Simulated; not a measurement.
**HoNb3I: properties of a relaxed candidate**

This session takes a relaxed cell of HoNb3I and sets out to see whether it has a gap, which orbitals make up the states near it and how charge is shared.

Computed with an electronic-structure code (DFT PBE, scalar-relativistic, plane waves, PAW; 4f electrons in the core of a trivalent norm-conserving potential, unless a step's input says otherwise).

2 further runs of the same task are left out: 1 that didn't finish, 1 set aside as unsound or not needed. Runs told in other sessions of the task aren't counted.

## (1) The system as given

The structure is cubic, space group Pm-3m (No. 221). The conventional cell has a = 5.035 Å, b = 5.035 Å, c = 5.035 Å, α = 90.00°, β = 90.00°, γ = 90.00°. Around Ho (site symmetry m-3m) lie 6 Nb at 2.52 Å. Nb (site symmetry 4/mmm) has 2 Ho at 2.52 Å and 8 Nb at 3.56 Å and 4 I at 3.56 Å in its first shell of neighbours. Around I (site symmetry m-3m) lie 12 Nb at 3.56 Å.

Coordinates:

```xyz
5
Lattice="5.0353 0.0000 0.0000 0.0000 5.0353 0.0000 0.0000 0.0000 5.0353" Properties=species:S:1:pos:R:3 pbc="T T T"
Ho    0.0000    0.0000    0.0000
Nb    2.5176    0.0000    0.0000
Nb    0.0000    2.5176    0.0000
Nb    0.0000    0.0000    2.5176
I     2.5176    2.5176    2.5176
```

The cell was relaxed beforehand at this level, from a database cell with other species swapped in; it is a trial structure. At a tolerance of 0.05 Å it has space group Pm-3m (No. 221); it has 25.53 Å³/atom, an uncorrected energy of +1.98 eV/atom over the elements.

## (2) Electronic structure at the relaxed geometry

File input.yaml:

```yaml
crystal:
  lattice:
    - [5.0352891052, 0.0, 0.0]
    - [0.0, 5.0352891052, 0.0]
    - [0.0, 0.0, 5.0352891052]
  atoms:
    - { symbol: Ho, position: [0.0, 0.0, 0.0] }
    - { symbol: Nb, position: [0.5, 0.0, 0.0] }
    - { symbol: Nb, position: [0.0, 0.5, 0.0] }
    - { symbol: Nb, position: [0.0, 0.0, 0.5] }
    - { symbol: I, position: [0.5, 0.5, 0.5] }
basis:
  ecutwfc: 690
kpoints:
  mp_grid: { grid: [8, 8, 8] }
  band_path:
    path:
      - [[0.0, 0.0, 0.0], [0.0, 0.5, 0.0], [0.5, 0.5, 0.0], [0.0, 0.0, 0.0], [0.5, 0.5, 0.5], [0.0, 0.5, 0.0]]
      - [[0.5, 0.5, 0.5], [0.5, 0.5, 0.0]]
    npoints: 14
hamiltonian:
  xc: pbe
  pseudopotentials:
    kind: paw
    paw: { Ho: "pseudopotentials/pbe/nc/lanthanide_3plus/Ho.nc.paw" }
scf:
  occupations: { method: gaussian, width: 0.1 }
  n_extra_bands: 12
output:
  forces: true
  stress: true
  eigenvalues: true
  populations: true
  dos: { projected: true, de: 0.02, nscf_kmesh: { grid: [10, 10, 10] } }
  bader: true
```

The run is started by

```sh
> dft run input.yaml --threads 1 --pin off --max-ram 2560MiB --backend cpu --events-out ev --progress --plain --runs-dir out
```

Log:

```text
Error: output.bader: true with hamiltonian.pseudopotentials: <unaugmented record beside PAW files> — this reads the all-electron partial waves of every species, and a norm-conserving record has none; drop the request, or put every species on PAW files
```

Run time: 0.07 s. Hardware: 1 thread of Arm Neoverse V1, shared host; peak memory 0.073 GiB.

The program refused the input.

## (3) Static run: bands, density of states and charges

input.yaml, as its differences from that of step 2:

```diff
@@ -15,7 +15,2 @@
   mp_grid: { grid: [8, 8, 8] }
-  band_path:
-    path:
-      - [[0.0, 0.0, 0.0], [0.0, 0.5, 0.0], [0.5, 0.5, 0.0], [0.0, 0.0, 0.0], [0.5, 0.5, 0.5], [0.0, 0.5, 0.0]]
-      - [[0.5, 0.5, 0.5], [0.5, 0.5, 0.0]]
-    npoints: 14
 hamiltonian:
@@ -34,2 +29,6 @@
   dos: { projected: true, de: 0.02, nscf_kmesh: { grid: [10, 10, 10] } }
-  bader: true
+  bader: false
+  write_density: true
+  write_potential: true
+  elf: true
+  volumetric_format: npy
```

The run is started by

```sh
> dft run input.yaml --threads 1 --pin off --max-ram 2560MiB --backend cpu --events-out ev --progress --plain --runs-dir out
```

Log:

```text
Warning: RAYON_NUM_THREADS=1 ignored (pool sized by the plan → 1); use --threads N
Ho: read from a norm-conserving record beside PAW files; such a site has no one-centre terms, and under a hybrid no exact exchange with its core (scaled_semilocal), whatever hamiltonian.pseudopotentials.frozen_core_exchange says
scf.n_extra_bands = 12 over 34 filled bands (N_el = 67.0): the run solves 46 bands
Engine: dft, aarch64-unknown-linux-gnu
Pseudopotentials: kind: paw
Pseudopotential: Ho, nc, valence charge 11, recommended cutoff 680.284656 eV (normal), <dir>
Pseudopotential: Nb, paw, valence charge 13, recommended cutoff 420 eV (normal), Nb.paw
Pseudopotential: I, paw, valence charge 17, recommended cutoff 420 eV (normal), I.paw
Functional definition: PBE
  parameter kappa = 0.804
  parameter beta = 0.06672455060314922
  exchange = pbe_x(kappa = kappa, mu = beta*pi^2/3)
  correlation = pbe_c(beta = beta)
Crystal: 5 atoms, lattice volume = 127.665 Å³
Basis set: ecut = 690 eV, 5257 PW (Γ), exchange–correlation on 90×90×90 points (8 copies of the dense FFT grid, shifted against one another)
Bands: 46, of which v1, the nominal top of the filled ones, is band 34 counted from 1 (33 counted from 0)
Symmetry: 48 space group operations
Space group: Pm-3m (ITA 221), of the structure as read, at distance tolerance 5.0e-5 Å
k-points: 35 of 512
Non-local potential: Ho, projectors of the file, l = 0: 2, l = 1: 2, l = 2: 2, l = 3: 1
Non-local potential: Nb, projectors of the file, l = 0: 3, l = 1: 2, l = 2: 2, l = 3: 1
Non-local potential: I, projectors of the file, l = 0: 2, l = 1: 2, l = 2: 2, l = 3: 2
PAW form: soft (Blöchl's): semilocal exchange-correlation on the pseudo side does not see the compensation charge
PAW one-centre angular grid: Nb, 590 points (default); XC on 64 Gauss nodes
PAW one-centre angular grid: I, 590 points (default); XC on 64 Gauss nodes
Initial density: superposition of atomic densities (chi_scale 0.1, normalization cell, long waves kept (reshape's long-wave potential 0.00 eV rms))
Initial wavefunctions: pseudopotential atomic-orbital guess
Functional: x = pbe(κ = 0.804, μ = 0.2195149727645171), c = pbe(β = 0.06672455060314922)
SCF iter   1: F=—  HF=-22384.883703 eV  |F-HF|=—  |Δ(HF+E_count)|=         —  Δρ=1.46e-1  dr2=1.18e2  ethr=3.10e-3  ⟨swp⟩=6.1  Hψ=6861  notcnv=0
preconditioner: auto → Kerker (q_TF=auto, 2.450 Å⁻¹)  [metal: Δε(μ)=0.027 eV  Ē_g=5.089 eV  σ=0.100 eV  W_gap=0.15  n_scr=26 (ndim 8)  ℏωp=16.4 eV  f_vac=0.000  D(μ)=6.18/eV (n_scr^D=56)]
SCF iter   2: F=—  HF=-22367.923582 eV  |F-HF|=—  |Δ(HF+E_count)|=    1.70e1  Δρ=7.36e-2  dr2=3.25e1  ethr=3.10e-3  ⟨swp⟩=3.5  Hψ=3651  notcnv=0  defer=149
SCF iter   3: F=—  HF=-22361.804124 eV  |F-HF|=—  |Δ(HF+E_count)|=    6.12e0  Δρ=2.13e-2  dr2=2.57e0  ethr=3.10e-3  ⟨swp⟩=4.3  Hψ=3457  notcnv=0  defer=146
SCF iter   4: F=—  HF=-22361.270579 eV  |F-HF|=—  |Δ(HF+E_count)|=   5.34e-1  Δρ=5.85e-3  dr2=1.30e-1  ethr=3.10e-3  ⟨swp⟩=2.7  Hψ=2611  notcnv=0  defer=144
SCF iter   5: F=—  HF=-22361.247437 eV  |F-HF|=—  |Δ(HF+E_count)|=   2.31e-2  Δρ=2.18e-3  dr2=7.93e-3  ethr=1.95e-4  ⟨swp⟩=2.2  Hψ=2615  notcnv=0  defer=139
SCF iter   6: F=—  HF=-22361.246400 eV  |F-HF|=—  |Δ(HF+E_count)|=   1.04e-3  Δρ=3.77e-4  dr2=1.39e-4  ethr=1.18e-5  ⟨swp⟩=2.2  Hψ=2668  notcnv=0  defer=139
SCF iter   7: F=—  HF=-22361.246474 eV  |F-HF|=—  |Δ(HF+E_count)|=   7.35e-5  Δρ=8.81e-5  dr2=1.11e-5  ethr=2.07e-7  ⟨swp⟩=2.5  Hψ=2518  notcnv=0  defer=139
SCF iter   8: F=—  HF=-22361.246406 eV  |F-HF|=—  |Δ(HF+E_count)|=   6.76e-5  Δρ=3.08e-5  dr2=1.57e-6  ethr=1.66e-8  ⟨swp⟩=2.3  Hψ=2511  notcnv=0  defer=139
SCF iter   9: F=—  HF=-22361.246407 eV  |F-HF|=—  |Δ(HF+E_count)|=   3.72e-7  Δρ=9.83e-6  dr2=1.83e-7  ethr=2.35e-9  ⟨swp⟩=2.0  Hψ=2477  notcnv=0  defer=139
SCF iter  10: F=-22361.246407 eV  HF=-22361.246407 eV  |F-HF|=2.18e-9  |Δ(HF+E_count)|=   3.47e-8  Δρ=2.33e-6  dr2=7.17e-9  ethr=1.49e-10  ⟨swp⟩=18.5  Hψ=13152  notcnv=0
SCF 1 converged in 10 iterations: F = -22361.246407 eV  dr2 = 7.17e-9
NSCF: frozen V_eff on 56 k-points
SCF converged after 10 iterations
Free energy (F): -22361.246407 eV
Harris-Foulkes:  -22361.246407 eV  (|F-HF|=2.18e-9)
Internal energy: -22361.220435 eV  (E = F + TS)
E sigma→0 (E₀):  -22361.233421 eV
Entropy (-TS):   -0.025972 eV (-5.194 meV/atom)
Fermi energy:    12.381169 eV
--- Per-component energies (eV) ---
  E_band       = -839.786840
  E_kinetic    = 1674.726424
  E_local      = -5141.514044  (includes V_loc(G=0)·N_el)
  E_nonlocal   = 290.003018
  E_hartree    = 2020.031971
  E_xc         = -953.786403
  E_vxc        = -968.259836  (∫ρ·V_xc dr)
  E_paw        = -14034.829825  (= ΣΔE_a)
  E_vpaw       = -734.805247  (= ΣTr[D̂ρ^β])
  E_aug_tail   = -0.000013  (compensation charges beyond the density's cutoff)
  E_ewald      = -6215.851563
  E_smearing   = -0.025972  (= −TS)
  E_closure    = 0.000000  (closes the sum)
  Σ components = -22361.246407   (vs F -22361.246407, Δ=0.00e0)
--- Forces (eV/Å), atoms counted from 1 ---
  atom   1  Ho     0.00000000    -0.00000000    -0.00000000
  atom   2  Nb     0.00000000    -0.00000000    -0.00000000
  atom   3  Nb     0.00000000     0.00000000     0.00000000
  atom   4  Nb     0.00000000    -0.00000000     0.00000000
  atom   5  I      0.00000000    -0.00000000    -0.00000000
  max |Σ_I F_I| component: 1.07e-28 eV/Å
--- Stress (GPa, compression-positive) ---
       -0.010915      -0.000000       0.000000
       -0.000000      -0.010915       0.000000
        0.000000       0.000000      -0.010915
  P = ⅓ Tr σ = -0.0109 GPa (-0.109 kbar)
--- Band table (eV; the first three rows and the last of 35) ---
  k-point 0: bands = ["-42.8281", "-42.7896", "-42.7896", "-34.9062", "-34.3042", "-34.3042", "-34.3042", "-34.3034", "-34.3034", "-19.1708", "-19.1708", "-19.1708", "-18.8886", "-18.8886", "-18.8886", "-18.8663", "-18.8663", "-18.8663", "-9.8049", "-9.8049", "-9.8049", "-1.6436", "8.4816", "8.4816", "8.4816", "8.9010", "9.1917", "9.1917", "9.1917", "10.2118", "10.2118", "10.8904", "10.8904", "11.6017", "12.8491", "12.8491", "12.8491", "14.4836", "14.5182", "14.5182", "14.5182", "16.3463", "16.3463", "16.6212", "16.6212", "16.6212"]
  k-point 1: bands = ["-42.8266", "-42.7905", "-42.7896", "-34.9095", "-34.3042", "-34.3042", "-34.3042", "-34.3034", "-34.3034", "-19.1676", "-19.1676", "-19.1382", "-18.8897", "-18.8897", "-18.8888", "-18.8683", "-18.8683", "-18.8672", "-9.8858", "-9.8072", "-9.8072", "-1.6309", "7.9883", "8.3756", "8.3756", "9.2142", "9.3308", "9.4089", "9.4089", "10.2658", "10.4212", "10.9394", "11.1381", "11.7066", "12.7868", "12.9463", "12.9463", "14.2081", "14.2081", "14.3561", "14.5185", "15.6116", "16.3151", "16.6835", "16.6835", "17.2359"]
  k-point 2: bands = ["-42.8226", "-42.7928", "-42.7896", "-34.9174", "-34.3042", "-34.3042", "-34.3042", "-34.3034", "-34.3033", "-19.1596", "-19.1596", "-19.0569", "-18.8933", "-18.8933", "-18.8893", "-18.8725", "-18.8725", "-18.8705", "-10.0801", "-9.8129", "-9.8129", "-1.5999", "7.4030", "8.2123", "8.2123", "9.2707", "9.8287", "9.9032", "9.9032", "10.3807", "10.8116", "11.1133", "11.8530", "11.9895", "12.6368", "13.1469", "13.1469", "13.5641", "13.5641", "13.9828", "14.5193", "14.8856", "16.2462", "16.6012", "16.6012", "17.6250"]
  k-point 34: bands = ["-42.7978", "-42.7978", "-42.7978", "-34.9736", "-34.3042", "-34.3042", "-34.3042", "-34.3033", "-34.3033", "-18.9643", "-18.9643", "-18.9643", "-18.8933", "-18.8933", "-18.8904", "-18.8406", "-18.8406", "-18.8406", "-10.3887", "-10.3887", "-10.3887", "-1.5086", "7.8314", "7.8314", "7.8314", "10.4884", "10.4884", "10.4884", "11.8632", "11.9599", "11.9599", "11.9599", "13.4083", "13.4083", "13.5017", "13.6526", "13.6526", "13.6526", "14.0703", "14.0703", "14.0703", "14.3353", "14.3353", "14.3353", "16.2395", "16.2395"]
--- Löwdin populations: 5 sites ---
  site symbol       q [e]
     0     Ho     11.6686
     1     Nb     12.8072
     2     Nb     12.8072
     3     Nb     12.8072
     4      I     16.6850
  spilling = 0.003356 (of n_electrons = 67.000000)
```

It took 71 s on 1 thread of Arm Neoverse V1, shared host; peak memory 0.72 GiB.

Per atom:

```csv
atom,Löwdin electrons
Ho1,11.67
Nb2,12.81
Nb3,12.81
Nb4,12.81
I5,16.68
```

The Löwdin counts miss 0.22 of the 67 electrons, which the atomic orbitals do not span, so they are no charges.

Counts of states by energy window (eV from the Fermi level), total and by projection:

```
from  to  total  Ho 5d  Nb 5s  Nb 4d  I 5p
  -5  -4   4.83   0.22   0.34   0.71  3.46
  -4  -3   0.19   0.04   0.01   0.10  0.03
  -3  -2   3.70   0.89   0.20   2.22  0.16
  -2  -1   5.48   1.13   0.39   3.34  0.22
  -1   0   7.74   0.59   0.55   5.92  0.16
   0   1   6.82   0.31   0.22   5.56  0.34
   1   2   9.34   0.40   0.46   7.28  0.75
   2   3   1.45   0.21   0.38   0.64  0.07
```

The solved bands begin to run out at 3.9 eV, so nothing above is shown.

A further 45 or so states lie below the table's range.

Density in a lattice plane of the grid's cell (edges 5.04 and 5.04 Å, at 0.000 of the third edge), which holds Ho and Nb.

Values in e/Å³, 12 rows by 12 columns:
```
2.86 2.80 0.95 0.40 1.00 3.54 4.90 3.54 1.00 0.40 0.95 2.80
1.50 0.95 0.37 0.25 0.36 0.91 1.46 0.91 0.36 0.25 0.37 0.95
0.53 0.40 0.25 0.18 0.17 0.19 0.22 0.19 0.17 0.18 0.25 0.40
1.60 1.00 0.36 0.17 0.11 0.09 0.09 0.09 0.11 0.17 0.36 1.00
4.81 3.54 0.91 0.19 0.09 0.07 0.06 0.07 0.09 0.19 0.91 3.54
4.27 4.90 1.46 0.22 0.09 0.06 0.06 0.06 0.09 0.22 1.46 4.90
4.81 3.54 0.91 0.19 0.09 0.07 0.06 0.07 0.09 0.19 0.91 3.54
1.60 1.00 0.36 0.17 0.11 0.09 0.09 0.09 0.11 0.17 0.36 1.00
0.53 0.40 0.25 0.18 0.17 0.19 0.22 0.19 0.17 0.18 0.25 0.40
1.50 0.95 0.37 0.25 0.36 0.91 1.46 0.91 0.36 0.25 0.37 0.95
2.86 2.80 0.95 0.40 1.00 3.54 4.90 3.54 1.00 0.40 0.95 2.80
0.81 2.86 1.50 0.53 1.60 4.81 4.27 4.81 1.60 0.53 1.50 2.86
```
Columns run along the first of these edges and rows up along the second, over one cell in 12 and 12 even steps from the bottom left corner. Atoms in the plane (fractional): Ho at (0.00, 0.00), Nb at (0.50, 0.00), Nb at (0.00, 0.50).

ELF in the same plane.

Ten even steps from ' ' (0.00) to '@' (0.83):
```
::++@@@@##==::--**%%%%**==**%%%%**--::==##@@@@++
%%@@@@%%++--::--==##%%@@@@@@%%##==--::--++%%@@@@
@@@@##++--::------==##%%@@%%##==------::--++##@@
++==--::::--====------==++==------====--::::--==
--::::::--==++++==--::::::::::--==++++==--::::::
====------==++++++==--::::::--==++++++==------==
####**==------==++==--::::::--==++==------==**##
%%%%%%##++--::--------::::::--------::--++##%%%%
==**%%@@##--::::::::::::::::::::::::::--##@@%%**
  --%%@@##==::::::::::......::::::::::==##@@%%--
==**%%@@##--::::::::::::::::::::::::::--##@@%%**
%%%%%%##++--::--------::::::--------::--++##%%%%
####**==------==++==--::::::--==++==------==**##
====------==++++++==--::::::--==++++++==------==
--::::::--==++++==--::::::::::--==++++==--::::::
++==--::::--====------==++==------====--::::--==
@@@@##++--::------==##%%@@%%##==------::--++##@@
%%@@@@%%++--::--==##%%@@@@@@%%##==--::--++%%@@@@
::++@@@@##==::--**%%%%**==**%%%%**--::==##@@@@++
  ..##@@%%==--==**%%##--  --##%%**==--==%%@@##..
```
Columns run along the first of these edges and rows up along the second, over one cell in 24 and 20 even steps from the bottom left corner. Atoms in the plane (fractional): Ho at (0.00, 0.00), Nb at (0.50, 0.00), Nb at (0.00, 0.50).

Both are smooth fields of the valence electrons: close to the nuclei they are not physical.

Maxima of ELF outside the ion cores: 0.65 beside I, off the lines to its neighbours, 1.1 Å from I; 0.50 between the atoms, 1.8 Å from Nb.

## (4) A run with other settings

File input.yaml:

```yaml
crystal:
  lattice:
    - [5.0352891052, 0.0, 0.0]
    - [0.0, 5.0352891052, 0.0]
    - [0.0, 0.0, 5.0352891052]
  atoms:
    - { symbol: Xx, position: [0.0, 0.0, 0.0] }
    - { symbol: Nb, position: [0.5, 0.0, 0.0] }
    - { symbol: Nb, position: [0.0, 0.5, 0.0] }
    - { symbol: Nb, position: [0.0, 0.0, 0.5] }
    - { symbol: I, position: [0.5, 0.5, 0.5] }
basis:
  ecutwfc: 690
kpoints:
  mp_grid: { grid: [8, 8, 8] }
hamiltonian:
  xc: pbe
  pseudopotentials:
    kind: paw
    paw: { Ho: "pseudopotentials/pbe/nc/lanthanide_3plus/Ho.nc.paw" }
scf:
  occupations: { method: gaussian, width: 0.1 }
  max_iter: 75
output:
  forces: true
  eigenvalues: true
  stress: true
```

The run is started by

```sh
> dft run input.yaml --threads 1 --pin off --max-ram 2560MiB --backend cpu --events-out ev --progress --plain --runs-dir out
```

Log:

```text
Error: YAML parse error: error: line 7 column 17: `Xx` is not an element symbol (H … Og, case-exact)
 --> <input>:7:17
  |
5 |     - [0.0, 0.0, 5.0352891052]
6 |   atoms:
7 |     - { symbol: Xx, position: [0.0, 0.0, 0.0] }
  |                 ^ `Xx` is not an element symbol (H … Og, case-exact)
8 |     - { symbol: Nb, position: [0.5, 0.0, 0.0] }
9 |     - { symbol: Nb, position: [0.0, 0.5, 0.0] }
  |
```

Run time: 0.02 s. Hardware: 1 thread of Arm Neoverse V1, shared host; peak memory 0.02 GiB.

## (5) Diagnosis

Nothing was computed: the input was turned down at the start. Its message: «line 7 column 17: `Xx` is not an element symbol (H … Og, case-exact)»

One of the atoms is labelled with something that isn't a chemical symbol in the accepted spelling.

The cure: mend the symbol.

## (6) What came out

```
                 quantity                 value
                      gap          none (metal)
states at the Fermi level  4.65 per eV per cell
```

In words: There is no gap at this level. Of the projected weight within 0.25 eV of the Fermi level, the largest part is Nb 4d (79 %). Spin-orbit coupling is left out, which matters for the bands of Ho, I. The final runs have no spin polarisation, so a magnetic state may lie lower. The lanthanide's 4f electrons sit in the core of its potential, so it is trivalent by construction and shows no f bands or moments.

